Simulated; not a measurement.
# LiAsH (doublet): PBE, BLYP, r2SCAN, B97M-V, PBE0, B3LYP, wB97M-V, B2PLYP over vertical spin and charge gaps, def2-QZVPP, part 2 of 3

Gaussian basis; def2-QZVPP, all electrons in the functionals, frozen cores in the correlation of double hybrids and RPA. The steps go on from the part before.

## (14) B97M-V, charge 0, doublet

Input file in.yaml:

```yaml
crystal:
  periodic: [false, false, false]
  atoms:
    - {symbol: As, position_ang: [0.000000, -0.021767, 0.202803]}
    - {symbol: Li, position_ang: [0.000000, 0.014960, -2.213026]}
    - {symbol: H, position_ang: [0.000000, 1.514939, 0.164996]}
basis:
  gaussian: {orbitals: "def2-QZVPP.json"}
magnetization: {spin_polarized: true, initial_magnetization: 1}
hamiltonian: {xc: {name: B97M-V}}
```

On the command line:

```console
$ dft run in.yaml --threads 1 --pin off --events-out ev --progress --plain --max-ram 2393MiB
```

The program printed (excerpt; [...] marks lines left out):

```text
Functional definition: B97M-V
  name "B97M-V"
  cite "Mardirossian & Head-Gordon, J. Chem. Phys. 142, 074111 (2015) doi:10.1063/1.4907719"
  cite "Becke, J. Chem. Phys. 107, 8554 (1997) doi:10.1063/1.475007"
  cite "Vydrov & Van Voorhis, J. Chem. Phys. 133, 244103 (2010) doi:10.1063/1.3521275"
  # Of w^i u^j: cxij and so on, Table III.
[...]
  gx(w, u) = cx00 + cx01*u + cx02*u^2 + (cx10 + cx11*u)*w
[...]
  gos(w, u) = cos00 + cos01*u + cos03*u^3 + cos10*w + cos32*w^3*u^2
[...]
      + integral(e_c_pw_mod_opposite_spin*gos(b97_w_opposite, b97_u_opposite)) + vv10(b, c)
720 factors; their error is unknown
[...]
mean field -61052.29317513 eV, -2243.6303914554 hartree, gradient 4.8e-5 eV, S^2 0.755575; 4 other end points of the search recorded, 0 dependent functions left out
reference -61052.29325114 eV, -2243.6303942488 hartree; 19, 18 occupied and 135, 136 virtual orbitals, 720 factors
Total energy: -61052.29325114 eV, -2243.6303942488 hartree
```

Wall time 31 s (1 thread of Arm Neoverse V2, shared host); peak memory 0.37 GiB.

From the report: ⟨S²⟩ of the determinant 0.756 (pure doublet: 0.75).

## (15) B97M-V, charge 0, quartet

Edit in.yaml of step 14 so:

```diff
@@ -8,3 +8,3 @@
   gaussian: {orbitals: "def2-QZVPP.json"}
-magnetization: {spin_polarized: true, initial_magnetization: 1}
+magnetization: {spin_polarized: true, initial_magnetization: 3}
 hamiltonian: {xc: {name: B97M-V}}
```

The command is unchanged.

The program printed (excerpt; [...] marks lines left out):

```text
Functional definition: B97M-V
  name "B97M-V"
  cite "Mardirossian & Head-Gordon, J. Chem. Phys. 142, 074111 (2015) doi:10.1063/1.4907719"
  cite "Becke, J. Chem. Phys. 107, 8554 (1997) doi:10.1063/1.475007"
  cite "Vydrov & Van Voorhis, J. Chem. Phys. 133, 244103 (2010) doi:10.1063/1.3521275"
  # Of w^i u^j: cxij and so on, Table III.
[...]
  gx(w, u) = cx00 + cx01*u + cx02*u^2 + (cx10 + cx11*u)*w
[...]
  gos(w, u) = cos00 + cos01*u + cos03*u^3 + cos10*w + cos32*w^3*u^2
[...]
      + integral(e_c_pw_mod_opposite_spin*gos(b97_w_opposite, b97_u_opposite)) + vv10(b, c)
720 factors; their error is unknown
[...]
mean field -61049.86810370 eV, -2243.5412717243 hartree, gradient 4.3e-5 eV, S^2 3.756262; 1 other end points of the search recorded, 0 dependent functions left out
reference -61049.86817126 eV, -2243.5412742071 hartree; 20, 17 occupied and 134, 137 virtual orbitals, 720 factors
Total energy: -61049.86817126 eV, -2243.5412742071 hartree
```

Wall time 24 s (1 thread of Arm Neoverse V2, shared host); peak memory 0.34 GiB.

From the report: ⟨S²⟩ of the determinant 3.756 (pure quartet: 3.75).

From charge 0, doublet: +2.425 eV.

## (16) B97M-V, charge 1, singlet

Edit in.yaml of step 15 so:

```diff
@@ -8,3 +8,4 @@
   gaussian: {orbitals: "def2-QZVPP.json"}
-magnetization: {spin_polarized: true, initial_magnetization: 3}
+total_charge: 1
+magnetization: {spin_polarized: true, initial_magnetization: 0}
 hamiltonian: {xc: {name: B97M-V}}
```

The command is unchanged.

The program printed (excerpt; [...] marks lines left out):

```text
Functional definition: B97M-V
  name "B97M-V"
  cite "Mardirossian & Head-Gordon, J. Chem. Phys. 142, 074111 (2015) doi:10.1063/1.4907719"
  cite "Becke, J. Chem. Phys. 107, 8554 (1997) doi:10.1063/1.475007"
  cite "Vydrov & Van Voorhis, J. Chem. Phys. 133, 244103 (2010) doi:10.1063/1.3521275"
  # Of w^i u^j: cxij and so on, Table III.
[...]
  gx(w, u) = cx00 + cx01*u + cx02*u^2 + (cx10 + cx11*u)*w
[...]
  gos(w, u) = cos00 + cos01*u + cos03*u^3 + cos10*w + cos32*w^3*u^2
[...]
      + integral(e_c_pw_mod_opposite_spin*gos(b97_w_opposite, b97_u_opposite)) + vv10(b, c)
720 factors; their error is unknown
[...]
mean field -61045.08761968 eV, -2243.3655921769 hartree, gradient 1.8e-5 eV, S^2 0.834754; 8 other end points of the search recorded, 0 dependent functions left out
reference -61045.08767296 eV, -2243.3655941347 hartree; 18, 18 occupied and 136, 136 virtual orbitals, 720 factors
Total energy: -61045.08767296 eV, -2243.3655941347 hartree
```

It took 58 s on 1 thread of Arm Neoverse V2, shared host; peak memory 0.39 GiB.

From the report: ⟨S²⟩ of the determinant 0.835 (pure singlet: 0.00). The determinant is far from a pure spin state, so its energy mixes those of several spin states (harmless only where they are near-degenerate, as at dissociation).

From charge 0, doublet: +7.206 eV.

## (17) B97M-V, charge 1, triplet

Edit in.yaml of step 16 so:

```diff
@@ -9,3 +9,3 @@
 total_charge: 1
-magnetization: {spin_polarized: true, initial_magnetization: 0}
+magnetization: {spin_polarized: true, initial_magnetization: 2}
 hamiltonian: {xc: {name: B97M-V}}
```

Same command.

The program printed (excerpt; [...] marks lines left out):

```text
Functional definition: B97M-V
  name "B97M-V"
  cite "Mardirossian & Head-Gordon, J. Chem. Phys. 142, 074111 (2015) doi:10.1063/1.4907719"
  cite "Becke, J. Chem. Phys. 107, 8554 (1997) doi:10.1063/1.475007"
  cite "Vydrov & Van Voorhis, J. Chem. Phys. 133, 244103 (2010) doi:10.1063/1.3521275"
  # Of w^i u^j: cxij and so on, Table III.
[...]
  gx(w, u) = cx00 + cx01*u + cx02*u^2 + (cx10 + cx11*u)*w
[...]
  gos(w, u) = cos00 + cos01*u + cos03*u^3 + cos10*w + cos32*w^3*u^2
[...]
      + integral(e_c_pw_mod_opposite_spin*gos(b97_w_opposite, b97_u_opposite)) + vv10(b, c)
720 factors; their error is unknown
[...]
mean field -61045.27084432 eV, -2243.3723255579 hartree, gradient 3.4e-5 eV, S^2 2.006268; 0 other end points of the search recorded, 0 dependent functions left out
reference -61045.27089764 eV, -2243.3723275174 hartree; 19, 17 occupied and 135, 137 virtual orbitals, 720 factors
Total energy: -61045.27089764 eV, -2243.3723275174 hartree
```

It took 14 s on 1 thread of Arm Neoverse V2, shared host; peak memory 0.28 GiB.

From the report: ⟨S²⟩ of the determinant 2.006 (pure triplet: 2.00).

From charge 0, doublet: +7.022 eV.

## (18) PBE0, charge 0, doublet

Edit in.yaml of step 17 so:

```diff
@@ -8,4 +8,4 @@
   gaussian: {orbitals: "def2-QZVPP.json"}
-total_charge: 1
-magnetization: {spin_polarized: true, initial_magnetization: 2}
-hamiltonian: {xc: {name: B97M-V}}
+magnetization: {spin_polarized: true, initial_magnetization: 1}
+hamiltonian: {xc: {name: PBE0}}
+output: {orbitals: {seedname: orbitals}}
```

The command is unchanged.

The program printed (excerpt; [...] marks lines left out):

```text
Functional definition: PBE0
  name "PBE0"
  cite "Adamo & Barone, J. Chem. Phys. 110, 6158 (1999) doi:10.1063/1.478522"
  cite "Perdew, Burke & Ernzerhof, Phys. Rev. Lett. 77, 3865 (1996) doi:10.1103/PhysRevLett.77.3865"
  parent pbe
[...]
789 factors; their error is unknown
[...]
mean field -61055.03664361 eV, -2243.7312120623 hartree, gradient 4.2e-5 eV, S^2 0.754852; 1 other end points of the search recorded, 0 dependent functions left out
reference -61055.03668251 eV, -2243.7312134921 hartree; 19, 18 occupied and 135, 136 virtual orbitals, 789 factors
Total energy: -61055.03668251 eV, -2243.7312134921 hartree
```

Wall time 6.5 s (1 thread of Arm Neoverse V2, shared host); peak memory 0.29 GiB.

From the report: ⟨S²⟩ of the determinant 0.755 (pure doublet: 0.75).

## (19) PBE0, charge 0, quartet

Edit in.yaml of step 18 so:

```diff
@@ -8,3 +8,3 @@
   gaussian: {orbitals: "def2-QZVPP.json"}
-magnetization: {spin_polarized: true, initial_magnetization: 1}
+magnetization: {spin_polarized: true, initial_magnetization: 3}
 hamiltonian: {xc: {name: PBE0}}
```

Same command.

The program printed (excerpt; [...] marks lines left out):

```text
Functional definition: PBE0
  name "PBE0"
  cite "Adamo & Barone, J. Chem. Phys. 110, 6158 (1999) doi:10.1063/1.478522"
  cite "Perdew, Burke & Ernzerhof, Phys. Rev. Lett. 77, 3865 (1996) doi:10.1103/PhysRevLett.77.3865"
  parent pbe
[...]
789 factors; their error is unknown
[...]
mean field -61052.65642299 eV, -2243.6437405682 hartree, gradient 7.1e-5 eV, S^2 3.756239; 2 other end points of the search recorded, 0 dependent functions left out
reference -61052.65646177 eV, -2243.6437419930 hartree; 20, 17 occupied and 134, 137 virtual orbitals, 789 factors
Total energy: -61052.65646177 eV, -2243.6437419930 hartree
```

Run time: 6.5 s. Hardware: 1 thread of Arm Neoverse V2, shared host; peak memory 0.29 GiB.

From the report: ⟨S²⟩ of the determinant 3.756 (pure quartet: 3.75).

From charge 0, doublet: +2.380 eV.

## (20) PBE0, charge 1, singlet

Edit in.yaml of step 19 so:

```diff
@@ -8,3 +8,4 @@
   gaussian: {orbitals: "def2-QZVPP.json"}
-magnetization: {spin_polarized: true, initial_magnetization: 3}
+total_charge: 1
+magnetization: {spin_polarized: true, initial_magnetization: 0}
 hamiltonian: {xc: {name: PBE0}}
```

Launched as before.

The program printed (excerpt; [...] marks lines left out):

```text
Functional definition: PBE0
  name "PBE0"
  cite "Adamo & Barone, J. Chem. Phys. 110, 6158 (1999) doi:10.1063/1.478522"
  cite "Perdew, Burke & Ernzerhof, Phys. Rev. Lett. 77, 3865 (1996) doi:10.1103/PhysRevLett.77.3865"
  parent pbe
[...]
789 factors; their error is unknown
[...]
mean field -61047.80046135 eV, -2243.4652872691 hartree, gradient 5.3e-6 eV, S^2 0.876483; 4 other end points of the search recorded, 0 dependent functions left out
reference -61047.80048890 eV, -2243.4652882816 hartree; 18, 18 occupied and 136, 136 virtual orbitals, 789 factors
Total energy: -61047.80048890 eV, -2243.4652882816 hartree
```

It took 17 s on 1 thread of Arm Neoverse V2, shared host; peak memory 0.44 GiB.

From the report: ⟨S²⟩ of the determinant 0.876 (pure singlet: 0.00). The determinant is far from a pure spin state, so its energy mixes those of several spin states (harmless only where they are near-degenerate, as at dissociation).

From charge 0, doublet: +7.236 eV.

## (21) PBE0, charge 1, triplet

Edit in.yaml of step 20 so:

```diff
@@ -9,3 +9,3 @@
 total_charge: 1
-magnetization: {spin_polarized: true, initial_magnetization: 0}
+magnetization: {spin_polarized: true, initial_magnetization: 2}
 hamiltonian: {xc: {name: PBE0}}
```

Same command.

The program printed (excerpt; [...] marks lines left out):

```text
Functional definition: PBE0
  name "PBE0"
  cite "Adamo & Barone, J. Chem. Phys. 110, 6158 (1999) doi:10.1063/1.478522"
  cite "Perdew, Burke & Ernzerhof, Phys. Rev. Lett. 77, 3865 (1996) doi:10.1103/PhysRevLett.77.3865"
  parent pbe
[...]
789 factors; their error is unknown
[...]
mean field -61047.99338153 eV, -2243.4723769550 hartree, gradient 4.9e-5 eV, S^2 2.006269; 0 other end points of the search recorded, 0 dependent functions left out
reference -61047.99340962 eV, -2243.4723779875 hartree; 19, 17 occupied and 135, 137 virtual orbitals, 789 factors
Total energy: -61047.99340962 eV, -2243.4723779875 hartree
```

It took 4.8 s on 1 thread of Arm Neoverse V2, shared host; peak memory 0.29 GiB.

From the report: ⟨S²⟩ of the determinant 2.006 (pure triplet: 2.00).

From charge 0, doublet: +7.043 eV.

## (22) B3LYP, charge 0, doublet

Edit in.yaml of step 21 so:

```diff
@@ -8,5 +8,3 @@
   gaussian: {orbitals: "def2-QZVPP.json"}
-total_charge: 1
-magnetization: {spin_polarized: true, initial_magnetization: 2}
-hamiltonian: {xc: {name: PBE0}}
-output: {orbitals: {seedname: orbitals}}
+magnetization: {spin_polarized: true, initial_magnetization: 1}
+hamiltonian: {xc: {name: B3LYP}}
```

Same command.

The program printed (excerpt; [...] marks lines left out):

```text
Functional definition: B3LYP
  name "B3LYP"
  cite "Stephens, Devlin, Chabalowski & Frisch, J. Phys. Chem. 98, 11623 (1994) doi:10.1021/j100096a001"
  cite "Becke, Phys. Rev. A 38, 3098 (1988) doi:10.1103/PhysRevA.38.3098"
  cite "Lee, Yang & Parr, Phys. Rev. B 37, 785 (1988) doi:10.1103/PhysRevB.37.785"
  cite "Vosko, Wilk & Nusair, Can. J. Phys. 58, 1200 (1980) doi:10.1139/p80-159"
[...]
762 factors; their error is unknown
[...]
mean field -61064.45698713 eV, -2244.0774033016 hartree, gradient 2.7e-5 eV, S^2 0.753477; 1 other end points of the search recorded, 0 dependent functions left out
reference -61064.45720921 eV, -2244.0774114627 hartree; 19, 18 occupied and 135, 136 virtual orbitals, 762 factors
Total energy: -61064.45720921 eV, -2244.0774114627 hartree
```

It took 7 s on 1 thread of Arm Neoverse V2, shared host; peak memory 0.29 GiB.

From the report: ⟨S²⟩ of the determinant 0.753 (pure doublet: 0.75).

## (23) B3LYP, charge 0, quartet

Edit in.yaml of step 22 so:

```diff
@@ -8,3 +8,3 @@
   gaussian: {orbitals: "def2-QZVPP.json"}
-magnetization: {spin_polarized: true, initial_magnetization: 1}
+magnetization: {spin_polarized: true, initial_magnetization: 3}
 hamiltonian: {xc: {name: B3LYP}}
```

Same command.

The program printed (excerpt; [...] marks lines left out):

```text
Functional definition: B3LYP
  name "B3LYP"
  cite "Stephens, Devlin, Chabalowski & Frisch, J. Phys. Chem. 98, 11623 (1994) doi:10.1021/j100096a001"
  cite "Becke, Phys. Rev. A 38, 3098 (1988) doi:10.1103/PhysRevA.38.3098"
  cite "Lee, Yang & Parr, Phys. Rev. B 37, 785 (1988) doi:10.1103/PhysRevB.37.785"
  cite "Vosko, Wilk & Nusair, Can. J. Phys. 58, 1200 (1980) doi:10.1139/p80-159"
[...]
762 factors; their error is unknown
[...]
mean field -61061.97044693 eV, -2243.9860246346 hartree, gradient 3.0e-5 eV, S^2 3.753970; 2 other end points of the search recorded, 0 dependent functions left out
reference -61061.97065901 eV, -2243.9860324283 hartree; 20, 17 occupied and 134, 137 virtual orbitals, 762 factors
Total energy: -61061.97065901 eV, -2243.9860324283 hartree
```

Wall time 6.5 s (1 thread of Arm Neoverse V2, shared host); peak memory 0.29 GiB.

From the report: ⟨S²⟩ of the determinant 3.754 (pure quartet: 3.75).

From charge 0, doublet: +2.487 eV.

## (24) B3LYP, charge 1, singlet

Edit in.yaml of step 23 so:

```diff
@@ -8,3 +8,4 @@
   gaussian: {orbitals: "def2-QZVPP.json"}
-magnetization: {spin_polarized: true, initial_magnetization: 3}
+total_charge: 1
+magnetization: {spin_polarized: true, initial_magnetization: 0}
 hamiltonian: {xc: {name: B3LYP}}
```

Same command.

The program printed (excerpt; [...] marks lines left out):

```text
Functional definition: B3LYP
  name "B3LYP"
  cite "Stephens, Devlin, Chabalowski & Frisch, J. Phys. Chem. 98, 11623 (1994) doi:10.1021/j100096a001"
  cite "Becke, Phys. Rev. A 38, 3098 (1988) doi:10.1103/PhysRevA.38.3098"
  cite "Lee, Yang & Parr, Phys. Rev. B 37, 785 (1988) doi:10.1103/PhysRevB.37.785"
  cite "Vosko, Wilk & Nusair, Can. J. Phys. 58, 1200 (1980) doi:10.1139/p80-159"
[...]
762 factors; their error is unknown
[...]
mean field -61057.17537063 eV, -2243.8098088306 hartree, gradient 7.7e-6 eV, S^2 0.844995; 6 other end points of the search recorded, 0 dependent functions left out
reference -61057.17556931 eV, -2243.8098161323 hartree; 18, 18 occupied and 136, 136 virtual orbitals, 762 factors
Total energy: -61057.17556931 eV, -2243.8098161323 hartree
```

It took 25 s on 1 thread of Arm Neoverse V2, shared host; peak memory 0.43 GiB.

From the report: ⟨S²⟩ of the determinant 0.845 (pure singlet: 0.00). The determinant is far from a pure spin state, so its energy mixes those of several spin states (harmless only where they are near-degenerate, as at dissociation).

From charge 0, doublet: +7.282 eV.

## (25) B3LYP, charge 1, triplet

Edit in.yaml of step 24 so:

```diff
@@ -9,3 +9,3 @@
 total_charge: 1
-magnetization: {spin_polarized: true, initial_magnetization: 0}
+magnetization: {spin_polarized: true, initial_magnetization: 2}
 hamiltonian: {xc: {name: B3LYP}}
```

The command is unchanged.

The program printed (excerpt; [...] marks lines left out):

```text
Functional definition: B3LYP
  name "B3LYP"
  cite "Stephens, Devlin, Chabalowski & Frisch, J. Phys. Chem. 98, 11623 (1994) doi:10.1021/j100096a001"
  cite "Becke, Phys. Rev. A 38, 3098 (1988) doi:10.1103/PhysRevA.38.3098"
  cite "Lee, Yang & Parr, Phys. Rev. B 37, 785 (1988) doi:10.1103/PhysRevB.37.785"
  cite "Vosko, Wilk & Nusair, Can. J. Phys. 58, 1200 (1980) doi:10.1139/p80-159"
[...]
762 factors; their error is unknown
[...]
mean field -61057.28407633 eV, -2243.8138036914 hartree, gradient 3.1e-5 eV, S^2 2.003992; 0 other end points of the search recorded, 0 dependent functions left out
reference -61057.28427219 eV, -2243.8138108894 hartree; 19, 17 occupied and 135, 137 virtual orbitals, 762 factors
Total energy: -61057.28427219 eV, -2243.8138108894 hartree
```

Run time: 5 s. Hardware: 1 thread of Arm Neoverse V2, shared host; peak memory 0.28 GiB.

From the report: ⟨S²⟩ of the determinant 2.004 (pure triplet: 2.00).

From charge 0, doublet: +7.173 eV.

(Continued in part 3 of 3.)
